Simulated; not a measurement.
# CHN with CH₆Si: structure and interaction energy, part 3 of 4

Gaussian basis. Earlier steps stand in the parts before.

### Step 14. HSE06-D4/def2-TZVPPD

The inputs:

ab/in.yaml

```yaml
crystal:
  periodic: [false, false, false]
  atoms:
    - {symbol: C, position_ang: [-0.177689, 0.314505, -2.701996]}
    - {symbol: N, position_ang: [0.683668, -0.428750, -2.567337]}
    - {symbol: H, position_ang: [-0.981798, 1.008186, -2.823369]}
    - {symbol: C, position_ang: [0.811965, -0.753252, 1.083014]}
    - {symbol: Si, position_ang: [-0.604655, 0.454278, 0.950898]}
    - {symbol: H, position_ang: [0.491445, -1.670906, 1.581169]}
    - {symbol: H, position_ang: [1.633557, -0.322465, 1.659548]}
    - {symbol: H, position_ang: [1.185434, -1.011886, 0.090141]}
    - {symbol: H, position_ang: [-1.731142, -0.121524, 0.163565]}
    - {symbol: H, position_ang: [-0.179827, 1.710035, 0.270378]}
    - {symbol: H, position_ang: [-1.130854, 0.821678, 2.294090]}
basis:
  gaussian: {orbitals: "def2-TZVPPD.json"}
hamiltonian: {xc: hse06, dispersion: d4}
```

a/in.yaml

```yaml
crystal:
  periodic: [false, false, false]
  atoms:
    - {symbol: C, position_ang: [-0.177689, 0.314505, -2.701996]}
    - {symbol: N, position_ang: [0.683668, -0.428750, -2.567337]}
    - {symbol: H, position_ang: [-0.981798, 1.008186, -2.823369]}
basis:
  gaussian:
    orbitals: "def2-TZVPPD.json"
    ghost_atoms:
      - {symbol: C, position_ang: [0.811965, -0.753252, 1.083014]}
      - {symbol: Si, position_ang: [-0.604655, 0.454278, 0.950898]}
      - {symbol: H, position_ang: [0.491445, -1.670906, 1.581169]}
      - {symbol: H, position_ang: [1.633557, -0.322465, 1.659548]}
      - {symbol: H, position_ang: [1.185434, -1.011886, 0.090141]}
      - {symbol: H, position_ang: [-1.731142, -0.121524, 0.163565]}
      - {symbol: H, position_ang: [-0.179827, 1.710035, 0.270378]}
      - {symbol: H, position_ang: [-1.130854, 0.821678, 2.294090]}
hamiltonian: {xc: hse06, dispersion: d4}
```

b/in.yaml

```yaml
crystal:
  periodic: [false, false, false]
  atoms:
    - {symbol: C, position_ang: [0.811965, -0.753252, 1.083014]}
    - {symbol: Si, position_ang: [-0.604655, 0.454278, 0.950898]}
    - {symbol: H, position_ang: [0.491445, -1.670906, 1.581169]}
    - {symbol: H, position_ang: [1.633557, -0.322465, 1.659548]}
    - {symbol: H, position_ang: [1.185434, -1.011886, 0.090141]}
    - {symbol: H, position_ang: [-1.731142, -0.121524, 0.163565]}
    - {symbol: H, position_ang: [-0.179827, 1.710035, 0.270378]}
    - {symbol: H, position_ang: [-1.130854, 0.821678, 2.294090]}
basis:
  gaussian:
    orbitals: "def2-TZVPPD.json"
    ghost_atoms:
      - {symbol: C, position_ang: [-0.177689, 0.314505, -2.701996]}
      - {symbol: N, position_ang: [0.683668, -0.428750, -2.567337]}
      - {symbol: H, position_ang: [-0.981798, 1.008186, -2.823369]}
hamiltonian: {xc: hse06, dispersion: d4}
```

One command serves all of them, each in its own folder.

Command:

```
$ dft run in.yaml --threads 4 --pin off --events-out ev --progress --plain --max-ram 9574MiB
```

Output in ab, shortened:

```text
Functional definition: HSE06
  name "HSE06"
  cite "Heyd, Scuseria & Ernzerhof, J. Chem. Phys. 118, 8207 (2003) doi:10.1063/1.1564060"
  cite "Krukau, Vydrov, Izmaylov & Scuseria, J. Chem. Phys. 125, 224106 (2006) doi:10.1063/1.2404663"
  cite "Heyd & Scuseria, J. Chem. Phys. 120, 7274 (2004) doi:10.1063/1.1668634"
  cite "Ernzerhof & Perdew, J. Chem. Phys. 109, 3313 (1998) doi:10.1063/1.476928"
[...]
1262 factors; their error is unknown
130 factors; integrals over basis functions are off by at most 1.5e-6 eV
[...]
mean field -11548.09285113 eV, -424.3845847004 hartree, gradient 7.3e-5 eV, S^2 0.000000; 0 other end points of the search recorded, 0 dependent functions left out
reference -11548.09290158 eV, -424.3845865547 hartree; 20, 20 occupied and 258, 258 virtual orbitals, 1262 factors
Total energy: -11548.22677462 eV, -424.3895062979 hartree
```

a printed, shortened:

```text
[... 6 set-up lines as earlier in the session ...]
[...]
1182 factors; their error is unknown
124 factors; integrals over basis functions are off by at most 8.5e-6 eV
[...]
mean field -2539.94238321 eV, -93.3411609483 hartree, gradient 5.9e-5 eV, S^2 0.000000; 0 other end points of the search recorded, 0 dependent functions left out
reference -2539.94241648 eV, -93.3411621710 hartree; 7, 7 occupied and 271, 271 virtual orbitals, 1182 factors
Total energy: -2539.95611387 eV, -93.3416655406 hartree
```

b printed, shortened:

```text
[... 6 set-up lines as earlier in the session ...]
[...]
1235 factors; their error is unknown
130 factors; integrals over basis functions are off by at most 1.3e-5 eV
[...]
mean field -9008.10573700 eV, -331.0417799216 hartree, gradient 8.7e-5 eV, S^2 0.000000; 0 other end points of the search recorded, 0 dependent functions left out
reference -9008.10578001 eV, -331.0417815020 hartree; 13, 13 occupied and 265, 265 virtual orbitals, 1235 factors
Total energy: -9008.18354378 eV, -331.0446392679 hartree
```

They took 1.2 s (ab), 0.95 s (a), 0.95 s (b) on 4 threads of AMD EPYC 9R45, shared host.

Interaction energy, ab − a − b: -87 meV.

### Step 15. CCSD(T)/def2-TZVPPD

Each input of step 14 (ab, a, b) changes in the same lines:

```diff
-hamiltonian: {xc: hse06, dispersion: d4}
+correlation: {method: ccsd_t}
```

Each run has its own folder and the same command.

Command:

```
$ dft run in.yaml --threads 4 --pin off --events-out ev --progress --plain --max-ram 9574MiB
```

Output in ab, shortened:

```text
Functional definition: HF
  name "HF"
  cite "Fock, Z. Phys. 61, 126 (1930) doi:10.1007/BF01340294"
[... 1 set-up line as earlier in the session ...]
[...]
1578 factors; integrals over basis functions are off by at most 8.5e-4 eV
[...]
mean field -11516.78756372 eV, -423.2341366076 hartree, gradient 1.3e-6 eV, S^2 0.000000; 0 other end points of the search recorded, 0 dependent functions left out
8 core orbitals not correlated: weight in the atoms' cores, before any rotation towards them, 1.000 or more for the frozen orbitals, at most 0.000 for the correlated occupied ones
reference -11516.78756372 eV, -423.2341366076 hartree; 12, 12 occupied and 258, 258 virtual orbitals, 1578 factors
second order -18.14177356 eV of doubles, -0.00000000 eV of singles
cycle   1  -18.61089210 eV  change   -4.7e-1 eV  update   1.0e-1
[...]
cycle   9  -19.31235166 eV  change   -5.8e-6 eV  update   8.7e-6
perturbative correction -0.80715624 eV, -0.0296624449 hartree
Total energy: -11536.90707162 eV, -423.9735148857 hartree
```

Log of a, shortened:

```text
[... 4 set-up lines as earlier in the session ...]
[...]
1579 factors; integrals over basis functions are off by at most 8.5e-4 eV
[...]
mean field -2528.28353690 eV, -92.9127062489 hartree, gradient 1.8e-6 eV, S^2 0.000000; 0 other end points of the search recorded, 0 dependent functions left out
2 core orbitals not correlated: weight in the atoms' cores, before any rotation towards them, 1.000 or more for the frozen orbitals, at most 0.000 for the correlated occupied ones
reference -2528.28353690 eV, -92.9127062489 hartree; 5, 5 occupied and 271, 271 virtual orbitals, 1579 factors
second order -9.36404123 eV of doubles, -0.00000000 eV of singles
cycle   1  -9.10088063 eV  change    2.6e-1 eV  update   8.0e-2
[...]
cycle   9  -9.48771731 eV  change   -7.3e-6 eV  update   5.6e-6
perturbative correction -0.48241620 eV, -0.0177284683 hartree
Total energy: -2538.25367041 eV, -93.2791018975 hartree
```

Log of b, shortened:

```text
[... 4 set-up lines as earlier in the session ...]
[...]
1579 factors; integrals over basis functions are off by at most 8.6e-4 eV
[...]
mean field -8988.50751422 eV, -330.3215585182 hartree, gradient 2.3e-6 eV, S^2 0.000000; 0 other end points of the search recorded, 0 dependent functions left out
6 core orbitals not correlated: weight in the atoms' cores, before any rotation towards them, 1.000 or more for the frozen orbitals, at most 0.000 for the correlated occupied ones
reference -8988.50751422 eV, -330.3215585182 hartree; 7, 7 occupied and 265, 265 virtual orbitals, 1579 factors
second order -8.69479973 eV of doubles, -0.00000000 eV of singles
cycle   1  -9.44515491 eV  change   -7.5e-1 eV  update   6.4e-2
[...]
cycle   8  -9.76177554 eV  change   -7.0e-6 eV  update   1.5e-5
perturbative correction -0.31255022 eV, -0.0114860086 hartree
Total energy: -8998.58183997 eV, -330.6917831612 hartree
```

Times: 41 s (ab), 14 s (a), 17 s (b) on 4 threads of AMD EPYC 9R45, shared host; peak memory 7.7 GiB.

E(ab) − E(a) − E(b) = -72 meV.

### Step 16. MP2/def2-QZVPPD

ab/in.yaml: that of step 15 with these lines changed.

```diff
@@ -15,3 +15,3 @@
 basis:
-  gaussian: {orbitals: "def2-TZVPPD.json"}
-correlation: {method: ccsd_t}
+  gaussian: {orbitals: "def2-QZVPPD.json"}
+correlation: {method: mp2}
```

a/in.yaml: that of step 15 with these lines changed.

```diff
@@ -8,3 +8,3 @@
   gaussian:
-    orbitals: "def2-TZVPPD.json"
+    orbitals: "def2-QZVPPD.json"
     ghost_atoms:
@@ -18,2 +18,2 @@
       - {symbol: H, position_ang: [-1.130854, 0.821678, 2.294090]}
-correlation: {method: ccsd_t}
+correlation: {method: mp2}
```

b/in.yaml: that of step 15 with these lines changed.

```diff
@@ -13,3 +13,3 @@
   gaussian:
-    orbitals: "def2-TZVPPD.json"
+    orbitals: "def2-QZVPPD.json"
     ghost_atoms:
@@ -18,2 +18,2 @@
       - {symbol: H, position_ang: [-0.981798, 1.008186, -2.823369]}
-correlation: {method: ccsd_t}
+correlation: {method: mp2}
```

The same command starts each run, in its folder.

Command:

```
$ dft run in.yaml --threads 4 --pin off --events-out ev --progress --plain --max-ram 9574MiB
```

ab printed, shortened:

```text
[... 4 set-up lines as earlier in the session ...]
[...]
2857 factors; integrals over basis functions are off by at most 8.3e-4 eV
[...]
mean field -11517.18924946 eV, -423.2488982864 hartree, gradient 1.4e-6 eV, S^2 0.000000; 0 other end points of the search recorded, 0 dependent functions left out
8 core orbitals not correlated: weight in the atoms' cores, before any rotation towards them, 1.000 or more for the frozen orbitals, at most 0.000 for the correlated occupied ones
reference -11517.18924946 eV, -423.2488982864 hartree; 12, 12 occupied and 476, 476 virtual orbitals, 2857 factors
second order -19.26659685 eV of doubles, -0.00000000 eV of singles
Total energy: -11536.45584631 eV, -423.9569326613 hartree
```

Output in a, shortened:

```text
[... 4 set-up lines as earlier in the session ...]
[...]
2857 factors; integrals over basis functions are off by at most 8.3e-4 eV
[...]
mean field -2528.38313423 eV, -92.9163663832 hartree, gradient 2.3e-6 eV, S^2 0.000000; 0 other end points of the search recorded, 0 dependent functions left out
2 core orbitals not correlated: weight in the atoms' cores, before any rotation towards them, 1.000 or more for the frozen orbitals, at most 0.000 for the correlated occupied ones
reference -2528.38313423 eV, -92.9163663832 hartree; 5, 5 occupied and 489, 489 virtual orbitals, 2857 factors
second order -9.94691714 eV of doubles, -0.00000000 eV of singles
Total energy: -2538.33005137 eV, -93.2819088459 hartree
```

Log of b, shortened:

```text
[... 4 set-up lines as earlier in the session ...]
[...]
2857 factors; integrals over basis functions are off by at most 8.3e-4 eV
[...]
mean field -8988.80929950 eV, -330.3326489230 hartree, gradient 5.5e-7 eV, S^2 0.000000; 0 other end points of the search recorded, 0 dependent functions left out
6 core orbitals not correlated: weight in the atoms' cores, before any rotation towards them, 1.000 or more for the frozen orbitals, at most 0.000 for the correlated occupied ones
reference -8988.80929950 eV, -330.3326489230 hartree; 7, 7 occupied and 483, 483 virtual orbitals, 2857 factors
second order -9.23086009 eV of doubles, -0.00000000 eV of singles
Total energy: -8998.04015960 eV, -330.6718767745 hartree
```

They took 10 s (ab), 7.5 s (a), 7.5 s (b) on 4 threads of AMD EPYC 9R45, shared host; peak memory 3.1 GiB.

E(ab) − E(a) − E(b) = -86 meV.

### Step 17. Hartree-Fock/STO-3G

ab/in.yaml: that of step 16 with these lines changed.

```diff
@@ -15,3 +15,3 @@
 basis:
-  gaussian: {orbitals: "def2-QZVPPD.json"}
-correlation: {method: mp2}
+  gaussian: {orbitals: STO-3G}
+hamiltonian: {xc: hf}
```

a/in.yaml: that of step 16 with these lines changed.

```diff
@@ -8,3 +8,3 @@
   gaussian:
-    orbitals: "def2-QZVPPD.json"
+    orbitals: STO-3G
     ghost_atoms:
@@ -18,2 +18,2 @@
       - {symbol: H, position_ang: [-1.130854, 0.821678, 2.294090]}
-correlation: {method: mp2}
+hamiltonian: {xc: hf}
```

b/in.yaml: that of step 16 with these lines changed.

```diff
@@ -13,3 +13,3 @@
   gaussian:
-    orbitals: "def2-QZVPPD.json"
+    orbitals: STO-3G
     ghost_atoms:
@@ -18,2 +18,2 @@
       - {symbol: H, position_ang: [-0.981798, 1.008186, -2.823369]}
-correlation: {method: mp2}
+hamiltonian: {xc: hf}
```

One command serves all of them, each in its own folder.

Command:

```
$ dft run in.yaml --threads 4 --pin off --events-out ev --progress --plain --max-ram 9574MiB
```

ab printed, shortened:

```text
[... 4 set-up lines as earlier in the session ...]
[...]
394 factors; integrals over basis functions are off by at most 3.6e-5 eV
[...]
mean field -11379.23904637 eV, -418.1793218287 hartree, gradient 4.3e-5 eV, S^2 0.000000; 0 other end points of the search recorded, 0 dependent functions left out
reference -11379.23904637 eV, -418.1793218287 hartree; 20, 20 occupied and 11, 11 virtual orbitals, 394 factors
Total energy: -11379.23904637 eV, -418.1793218287 hartree
```

Output in a, shortened:

```text
[... 4 set-up lines as earlier in the session ...]
[...]
322 factors; integrals over basis functions are off by at most 2.2e-3 eV
[...]
mean field -2494.62165249 eV, -91.6756548137 hartree, gradient 5.4e-5 eV, S^2 0.000000; 0 other end points of the search recorded, 0 dependent functions left out
reference -2494.62165249 eV, -91.6756548137 hartree; 7, 7 occupied and 24, 24 virtual orbitals, 322 factors
Total energy: -2494.62165249 eV, -91.6756548137 hartree
```

b printed, shortened:

```text
[... 4 set-up lines as earlier in the session ...]
[...]
349 factors; integrals over basis functions are off by at most 1.4e-3 eV
[...]
mean field -8884.64277296 eV, -326.5045996792 hartree, gradient 3.7e-5 eV, S^2 0.000000; 0 other end points of the search recorded, 0 dependent functions left out
reference -8884.64277296 eV, -326.5045996792 hartree; 13, 13 occupied and 18, 18 virtual orbitals, 349 factors
Total energy: -8884.64277296 eV, -326.5045996792 hartree
```

Times: 0.1 s (ab), 0.1 s (a), 0.1 s (b) on 4 threads of AMD EPYC 9R45, shared host.

Interaction energy, ab − a − b: +25 meV.

### Step 18. PBE-D4/STO-3G

The same edit goes into each in.yaml of step 17 (ab, a, b):

```diff
-hamiltonian: {xc: hf}
+hamiltonian: {xc: pbe, dispersion: d4}
```

Each run has its own folder and the same command.

Command:

```
$ dft run in.yaml --threads 4 --pin off --events-out ev --progress --plain --max-ram 9574MiB
```

ab printed, shortened:

```text
[... 4 set-up lines as earlier in the session ...]
[...]
394 factors; integrals over basis functions are off by at most 3.6e-5 eV
[...]
mean field -11408.10799441 eV, -419.2402361012 hartree, gradient 2.4e-5 eV, S^2 0.000000; 0 other end points of the search recorded, 0 dependent functions left out
reference -11408.10801737 eV, -419.2402369449 hartree; 20, 20 occupied and 11, 11 virtual orbitals, 394 factors
Total energy: -11408.27494443 eV, -419.2463714013 hartree
```

Output in a, shortened:

```text
[... 4 set-up lines as earlier in the session ...]
[...]
322 factors; integrals over basis functions are off by at most 2.2e-3 eV
[...]
mean field -2505.97818730 eV, -92.0929997703 hartree, gradient 5.7e-6 eV, S^2 0.000000; 0 other end points of the search recorded, 0 dependent functions left out
reference -2505.97820201 eV, -92.0930003110 hartree; 7, 7 occupied and 24, 24 virtual orbitals, 322 factors
Total energy: -2505.99672879 eV, -92.0936811574 hartree
```

Log of b, shortened:

```text
[... 4 set-up lines as earlier in the session ...]
[...]
349 factors; integrals over basis functions are off by at most 1.4e-3 eV
[...]
mean field -8902.12918691 eV, -327.1472135390 hartree, gradient 5.2e-5 eV, S^2 0.000000; 0 other end points of the search recorded, 0 dependent functions left out
reference -8902.12920760 eV, -327.1472142994 hartree; 13, 13 occupied and 18, 18 virtual orbitals, 349 factors
Total energy: -8902.23106585 eV, -327.1509575210 hartree
```

They took 0.2 s (ab), 0.2 s (a), 0.15 s (b) on 4 threads of AMD EPYC 9R45, shared host.

E(ab) − E(a) − E(b) = -47 meV.

### Step 19. B3LYP-D4/6-31G

ab/in.yaml: that of step 18 with these lines changed.

```diff
@@ -15,3 +15,3 @@
 basis:
-  gaussian: {orbitals: STO-3G}
-hamiltonian: {xc: pbe, dispersion: d4}
+  gaussian: {orbitals: 6-31G}
+hamiltonian: {xc: {name: B3LYP}, dispersion: d4}
```

a/in.yaml: that of step 18 with these lines changed.

```diff
@@ -8,3 +8,3 @@
   gaussian:
-    orbitals: STO-3G
+    orbitals: 6-31G
     ghost_atoms:
@@ -18,2 +18,2 @@
       - {symbol: H, position_ang: [-1.130854, 0.821678, 2.294090]}
-hamiltonian: {xc: pbe, dispersion: d4}
+hamiltonian: {xc: {name: B3LYP}, dispersion: d4}
```

b/in.yaml: that of step 18 with these lines changed.

```diff
@@ -13,3 +13,3 @@
   gaussian:
-    orbitals: STO-3G
+    orbitals: 6-31G
     ghost_atoms:
@@ -18,2 +18,2 @@
       - {symbol: H, position_ang: [-0.981798, 1.008186, -2.823369]}
-hamiltonian: {xc: pbe, dispersion: d4}
+hamiltonian: {xc: {name: B3LYP}, dispersion: d4}
```

Each run has its own folder and the same command.

Command:

```
$ dft run in.yaml --threads 4 --pin off --events-out ev --progress --plain --max-ram 9574MiB
```

Output in ab, shortened:

```text
[... 6 set-up lines as earlier in the session ...]
[...]
750 factors; integrals over basis functions are off by at most 2.0e-4 eV
[...]
mean field -11552.90065190 eV, -424.5612681202 hartree, gradient 8.1e-6 eV, S^2 0.000000; 0 other end points of the search recorded, 0 dependent functions left out
reference -11552.90088451 eV, -424.5612766682 hartree; 20, 20 occupied and 34, 34 virtual orbitals, 750 factors
Total energy: -11553.16478330 eV, -424.5709747699 hartree
```

a printed, shortened:

```text
[... 6 set-up lines as earlier in the session ...]
[...]
669 factors; integrals over basis functions are off by at most 8.1e-4 eV
[...]
a density is far from that of the atoms, so the factors are made again for it
692 factors; integrals over basis functions are off by at most 8.1e-4 eV
[...]
mean field -2541.34106036 eV, -93.3925613855 hartree, gradient 9.2e-6 eV, S^2 0.000000; 0 other end points of the search recorded, 0 dependent functions left out
reference -2541.34123527 eV, -93.3925678132 hartree; 7, 7 occupied and 47, 47 virtual orbitals, 692 factors
Total energy: -2541.37125666 eV, -93.3936710790 hartree
```

Output in b, shortened:

```text
[... 6 set-up lines as earlier in the session ...]
[...]
660 factors; integrals over basis functions are off by at most 1.1e-3 eV
[...]
mean field -9011.56078843 eV, -331.1687507195 hartree, gradient 5.6e-5 eV, S^2 0.000000; 0 other end points of the search recorded, 0 dependent functions left out
reference -9011.56099501 eV, -331.1687583112 hartree; 13, 13 occupied and 41, 41 virtual orbitals, 660 factors
Total energy: -9011.72542008 eV, -331.1748008210 hartree
```

Times: 0.3 s (ab), 0.4 s (a), 0.25 s (b) on 4 threads of AMD EPYC 9R45, shared host.

E(ab) − E(a) − E(b) = -68 meV.

### Step 20. SPW92/def2-SVP

ab/in.yaml: that of step 19 with these lines changed.

```diff
@@ -15,3 +15,3 @@
 basis:
-  gaussian: {orbitals: 6-31G}
-hamiltonian: {xc: {name: B3LYP}, dispersion: d4}
+  gaussian: {orbitals: def2-SVP}
+hamiltonian: {xc: lda}
```

a/in.yaml: that of step 19 with these lines changed.

```diff
@@ -8,3 +8,3 @@
   gaussian:
-    orbitals: 6-31G
+    orbitals: def2-SVP
     ghost_atoms:
@@ -18,2 +18,2 @@
       - {symbol: H, position_ang: [-1.130854, 0.821678, 2.294090]}
-hamiltonian: {xc: {name: B3LYP}, dispersion: d4}
+hamiltonian: {xc: lda}
```

b/in.yaml: that of step 19 with these lines changed.

```diff
@@ -13,3 +13,3 @@
   gaussian:
-    orbitals: 6-31G
+    orbitals: def2-SVP
     ghost_atoms:
@@ -18,2 +18,2 @@
       - {symbol: H, position_ang: [-0.981798, 1.008186, -2.823369]}
-hamiltonian: {xc: {name: B3LYP}, dispersion: d4}
+hamiltonian: {xc: lda}
```

Each run has its own folder and the same command.

Command:

```
$ dft run in.yaml --threads 4 --pin off --events-out ev --progress --plain --max-ram 9574MiB
```

ab printed, shortened:

```text
Functional definition: SPW92
  name "SPW92"
  cite "Dirac, Proc. Camb. Phil. Soc. 26, 376 (1930) doi:10.1017/S0305004100016108"
  cite "Slater, Phys. Rev. 81, 385 (1951) doi:10.1103/PhysRev.81.385"
  cite "Perdew & Wang, Phys. Rev. B 45, 13244 (1992) doi:10.1103/PhysRevB.45.13244"
[...]
1090 factors; their error is unknown
[...]
mean field -11483.96848950 eV, -422.0280578759 hartree, gradient 7.8e-5 eV, S^2 0.000000; 0 other end points of the search recorded, 0 dependent functions left out
reference -11483.96852280 eV, -422.0280590994 hartree; 20, 20 occupied and 75, 75 virtual orbitals, 1090 factors
Total energy: -11483.96852280 eV, -422.0280590994 hartree
```

a printed, shortened:

```text
[... 5 set-up lines as earlier in the session ...]
[...]
880 factors; their error is unknown
[...]
mean field -2518.08493790 eV, -92.5379146487 hartree, gradient 8.5e-6 eV, S^2 0.000000; 0 other end points of the search recorded, 0 dependent functions left out
reference -2518.08496352 eV, -92.5379155900 hartree; 7, 7 occupied and 88, 88 virtual orbitals, 880 factors
Total energy: -2518.08496352 eV, -92.5379155900 hartree
```

Log of b, shortened:

```text
[... 5 set-up lines as earlier in the session ...]
[...]
951 factors; their error is unknown
[...]
mean field -8965.76581563 eV, -329.4858165100 hartree, gradient 3.1e-5 eV, S^2 0.000000; 0 other end points of the search recorded, 0 dependent functions left out
reference -8965.76584819 eV, -329.4858177066 hartree; 13, 13 occupied and 82, 82 virtual orbitals, 951 factors
Total energy: -8965.76584819 eV, -329.4858177066 hartree
```

Times: 0.2 s (ab), 0.2 s (a), 0.2 s (b) on 4 threads of AMD EPYC 9R45, shared host.

E(ab) − E(a) − E(b) = -118 meV.

(Part 3 of 4 ends here.)
